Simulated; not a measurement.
# GeH₃S (doublet): correlated methods under varied settings at distance Ge1–S2 = 3.016 Å

Aim: run GeH₃S (doublet) at one geometry under a spread of methods and options, and see what each costs and gives.

Program: an electronic-structure code, Gaussian basis. Level of theory: the settings change from run to run. These are calculated values, not measurements.

17 further runs of the same task are left out: 2 for a mislabelled method, 11 that didn't finish, 4 set aside as unsound or not needed.

### Step 1. The geometry

The geometry derives from a PBE0/def2-TZVP stationary point (not a proven minimum). One bond is set to the value named and the two fragments are kept rigid. No spin-orbit coupling is included. The filled d shell of Ge may be among the frozen orbitals whatever the setting's name suggests; the logs give the count.

5 atoms, charge 0, spin multiplicity 2.

Atoms are counted from 1 here; the program's logs count them from 0.

Bond lengths: Ge1–H3 1.550 Å, Ge1–H4 1.545 Å, S2–H5 1.343 Å. Angles: H3–Ge1–H4 110.8°.

Geometry (Å):

```xyz
5
GeH3S
Ge    0.0461    0.0280    0.9169
S    -0.0661   -0.0978   -2.0943
H    -0.8347    1.2009    1.4183
H    -0.5273   -1.3281    1.3869
H     0.1440    1.2181   -2.2614
```

### Step 2. MP2 on ROHF/cc-pVDZ

in.yaml reads:

```yaml
crystal:
  periodic: [false, false, false]
  atoms:
    - {symbol: Ge, position_ang: [0.046081, 0.028012, 0.916947]}
    - {symbol: S, position_ang: [-0.066105, -0.097753, -2.094341]}
    - {symbol: H, position_ang: [-0.834680, 1.200909, 1.418291]}
    - {symbol: H, position_ang: [-0.527330, -1.328054, 1.386856]}
    - {symbol: H, position_ang: [0.144019, 1.218139, -2.261450]}
basis:
  gaussian: {orbitals: cc-pVDZ}
magnetization: {spin_polarized: false, initial_magnetization: 1}
correlation: {method: mp2, electrons: valence}
```

Launch:

```bash
$ dft run in.yaml --threads 1 --pin off --events-out ev --progress --plain --max-ram 2393MiB
```

Log:

```text
Functional definition: HF
  name "HF"
  cite "Fock, Z. Phys. 61, 126 (1930) doi:10.1007/BF01340294"
  parent pbe
  exchange = exact_x
  correlation = 0
651 factors; integrals over basis functions are off by at most 9.9e-4 eV
mean field evaluation 1: about -67333.6867 eV, gradient 1.8e1 eV
mean field evaluation 2: about -67333.6891 eV, gradient 1.8e1 eV
mean field evaluation 4: about -67335.3393 eV, gradient 2.9e0 eV
mean field evaluation 8: about -67335.5665 eV, gradient 1.5e-1 eV
mean field evaluation 16: about -67334.7496 eV, gradient 4.2e0 eV
mean field evaluation 32: about -67335.3027 eV, gradient 8.7e-2 eV
mean field -67335.56707150 eV, -2474.5364481908 hartree, gradient 8.9e-6 eV, S^2 0.750000; 3 other end points of the search recorded, 0 dependent functions left out
mean field evaluation 64: about -67335.6414 eV, gradient 1.4e-1 eV
14 core orbitals not correlated: weight in the atoms' cores, before any rotation towards them, 1.000 or more for the frozen orbitals, at most 0.000 for the correlated occupied ones
reference -67335.56707150 eV, -2474.5364481908 hartree; 12, 11 occupied and 34, 35 virtual orbitals, 651 factors
second order -6.45456709 eV of doubles, -0.03691198 eV of singles
Total energy: -67342.05855057 eV, -2474.7750056466 hartree
```

It took 6.5 s on 1 thread of Arm Neoverse V1, shared host.

### Step 3. BCCD on UHF/def2-SVP

Edit in.yaml of step 2 so:

```diff
@@ -9,4 +9,6 @@
 basis:
-  gaussian: {orbitals: cc-pVDZ}
-magnetization: {spin_polarized: false, initial_magnetization: 1}
-correlation: {method: mp2, electrons: valence}
+  gaussian: {orbitals: def2-SVP}
+magnetization: {spin_polarized: true, initial_magnetization: 1}
+hamiltonian: {pseudopotentials: {relativity: none}}
+correlation: {method: bccd, electrons: outside_noble_gas}
+scf: {lower_state_search: full}
```

Launched as before.

Log, shortened:

```text
Functional definition: HF
  name "HF"
  cite "Fock, Z. Phys. 61, 126 (1930) doi:10.1007/BF01340294"
  parent pbe
[...]
629 factors; integrals over basis functions are off by at most 1.2e-3 eV
[...]
mean field -67326.07892069 eV, -2474.1877650801 hartree, gradient 3.0e-6 eV, S^2 1.036752; 17 other end points of the search recorded, 0 dependent functions left out
determinant -67326.07892069 eV, -2474.1877650801 hartree, with singles and doubles -67332.81504557 eV, -2474.4353131035 hartree
determinant -67325.85400205 eV, -2474.1794994725 hartree, with singles and doubles -67332.73308490 eV, -2474.4323011044 hartree
determinant -67325.20922719 eV, -2474.1558044334 hartree, with singles and doubles -67331.80632394 eV, -2474.3982432671 hartree
determinant -67324.14013915 eV, -2474.1165161727 hartree, with singles and doubles -67330.61234178 eV, -2474.3543652323 hartree
determinant -67326.07892069 eV, -2474.1877650801 hartree, with singles and doubles -67332.82921946 eV, -2474.4358339843 hartree
determinant -67325.85400205 eV, -2474.1794994725 hartree, with singles and doubles -67332.76208087 eV, -2474.4333666866 hartree
19 core orbitals not correlated: weight in the atoms' cores, before any rotation towards them, 1.000 or more for the frozen orbitals, at most 0.000 for the correlated occupied ones
reference -67326.07892069 eV, -2474.1877650801 hartree; 7, 6 occupied and 39, 40 virtual orbitals, 629 factors
second order -5.42622765 eV of doubles, -0.00000000 eV of singles
cycle   1  -6.76079344 eV  change   -1.0e-2 eV  update   3.5e-2
[...]
cycle  17  -6.73611127 eV  change   -6.9e-7 eV  update   7.7e-6
Total energy: -67332.81503197 eV, -2474.4353126035 hartree
```

Run time: 31 s. Hardware: 1 thread of Arm Neoverse V1, shared host.

From the report: ⟨S²⟩ of the determinant 1.037 (pure doublet: 0.75); correlation -6.7361 eV; largest double amplitude 0.09.

### Step 4. BCCD(T) on ROHF/cc-pVDZ

in.yaml reads:

```yaml
crystal:
  periodic: [false, false, false]
  atoms:
    - {symbol: Ge, position_ang: [0.046081, 0.028012, 0.916947]}
    - {symbol: S, position_ang: [-0.066105, -0.097753, -2.094341]}
    - {symbol: H, position_ang: [-0.834680, 1.200909, 1.418291]}
    - {symbol: H, position_ang: [-0.527330, -1.328054, 1.386856]}
    - {symbol: H, position_ang: [0.144019, 1.218139, -2.261450]}
basis:
  gaussian: {orbitals: cc-pVDZ, point_charges: [{charge: -0.50, position_ang: [4.185, -0.244, -0.793]}]}
magnetization: {spin_polarized: false, initial_magnetization: 1}
correlation: {method: bccd_t, electrons: outside_noble_gas, diis_vectors: 4}
scf: {lower_state_search: light}
```

Launched as before.

Log, shortened:

```text
Functional definition: HF
  name "HF"
  cite "Fock, Z. Phys. 61, 126 (1930) doi:10.1007/BF01340294"
  parent pbe
[...]
651 factors; integrals over basis functions are off by at most 9.9e-4 eV
[...]
mean field -67335.53105896 eV, -2474.5351247546 hartree, gradient 8.7e-6 eV, S^2 0.750000; 5 other end points of the search recorded, 0 dependent functions left out
[...]
determinant -67335.53105896 eV, -2474.5351247546 hartree, with singles and doubles -67342.63635110 eV, -2474.7962394244 hartree
determinant -67335.20122337 eV, -2474.5230035203 hartree, with singles and doubles -67342.52138004 eV, -2474.7920143159 hartree
determinant -67335.19054668 eV, -2474.5226111590 hartree, with singles and doubles -67342.59266052 eV, -2474.7946338253 hartree
determinant -67332.45607255 eV, -2474.4221210882 hartree, with singles and doubles -67340.30528569 eV, -2474.7105743509 hartree
determinant -67335.53105896 eV, -2474.5351247546 hartree, with singles and doubles -67342.64187475 eV, -2474.7964424149 hartree
determinant -67335.20122337 eV, -2474.5230035203 hartree, with singles and doubles -67342.60934772 eV, -2474.7952470686 hartree
determinant -67335.19054668 eV, -2474.5226111590 hartree, with singles and doubles -67342.62760429 eV, -2474.7959179852 hartree
19 core orbitals not correlated: weight in the atoms' cores, before any rotation towards them, 1.000 or more for the frozen orbitals, at most 0.000 for the correlated occupied ones
reference -67335.53105896 eV, -2474.5351247546 hartree; 7, 6 occupied and 34, 35 virtual orbitals, 651 factors
second order -5.97386140 eV of doubles, -0.03190416 eV of singles
cycle   1  -7.10364102 eV  change    7.2e-3 eV  update   2.3e-2
[...]
cycle  18  -7.10294171 eV  change    2.8e-6 eV  update   9.9e-6
perturbative correction -0.25155760 eV, -0.0092445712 hartree
Total energy: -67342.88555826 eV, -2474.8053976189 hartree
```

Run time: 18 s. Hardware: 1 thread of Arm Neoverse V1, shared host.

From the report: correlation -7.3545 eV; largest double amplitude 0.09.

### Step 5. CISD/cc-pVDZ

Edit in.yaml of step 4 so:

```diff
@@ -9,5 +9,5 @@
 basis:
-  gaussian: {orbitals: cc-pVDZ, point_charges: [{charge: -0.50, position_ang: [4.185, -0.244, -0.793]}]}
+  gaussian: {orbitals: cc-pVDZ}
 magnetization: {spin_polarized: false, initial_magnetization: 1}
-correlation: {method: bccd_t, electrons: outside_noble_gas, diis_vectors: 4}
-scf: {lower_state_search: light}
+correlation: {active_space: {ras: {orbitals: [6, 1, 34], electrons: 13, max_holes: 2, max_particles: 2}, fixed_orbitals: true}}
+scf: {lower_state_search: off}
```

The command is unchanged.

Log:

```text
Functional definition: HF
  name "HF"
  cite "Fock, Z. Phys. 61, 126 (1930) doi:10.1007/BF01340294"
  parent pbe
  exchange = exact_x
  correlation = 0
these checks for a lower state are left out or cut short: stability, starts, cluster_reference, orbital_swaps, neighbouring_geometries, increment
651 factors; integrals over basis functions are off by at most 9.9e-4 eV
mean field evaluation 1: about -67333.6867 eV, gradient 1.8e1 eV
mean field evaluation 2: about -67333.6891 eV, gradient 1.8e1 eV
mean field evaluation 4: about -67335.3393 eV, gradient 2.9e0 eV
mean field evaluation 8: about -67335.5665 eV, gradient 1.5e-1 eV
mean field -67335.56707150 eV, -2474.5364481908 hartree, gradient 8.9e-6 eV, S^2 0.750000; 0 other end points of the search recorded, 0 dependent functions left out
reference -67335.56707150 eV, -2474.5364481908 hartree; 26, 25 occupied and 34, 35 virtual orbitals, 651 factors
state -67341.97346368 eV, -2474.7718787612 hartree
Total energy: -67341.97346368 eV, -2474.7718787612 hartree
Checks for a lower state left out: stability, starts, cluster_reference, orbital_swaps, neighbouring_geometries, increment
```

Run time: 6 s. Hardware: 1 thread of Arm Neoverse V1, shared host.

From the report: 108,671 determinants.

### Step 6. All runs side by side

Where basis and cores are those of an earlier RCCSDT(Q)/cc-pVDZ run (-67343.0098 eV), and the state is the same kind, the miss against it is given.

```csv
level,correlated,functions,energy (eV),from RCCSDT(Q) (meV),time
MP2 on ROHF/cc-pVDZ,valence,60,-67342.0586,,6.5 s
BCCD on UHF/def2-SVP,outside noble gas,65,-67332.8150,,31 s
BCCD(T) on ROHF/cc-pVDZ (beside a point charge),outside noble gas,60,-67342.8856,,18 s
CISD/cc-pVDZ,outside noble gas,60,-67341.9735,1036.3,6 s
```

### Step 7. Summary of results

```
quantity                       value
    runs                           4
quickest           CISD/cc-pVDZ, 6 s
 slowest  BCCD on UHF/def2-SVP, 31 s
```

Total energies in different bases, with other cores or another treatment of relativity can't be set against each other. BCCD on UHF/def2-SVP took 5 times as long as CISD/cc-pVDZ; the jobs differ in more than the method.
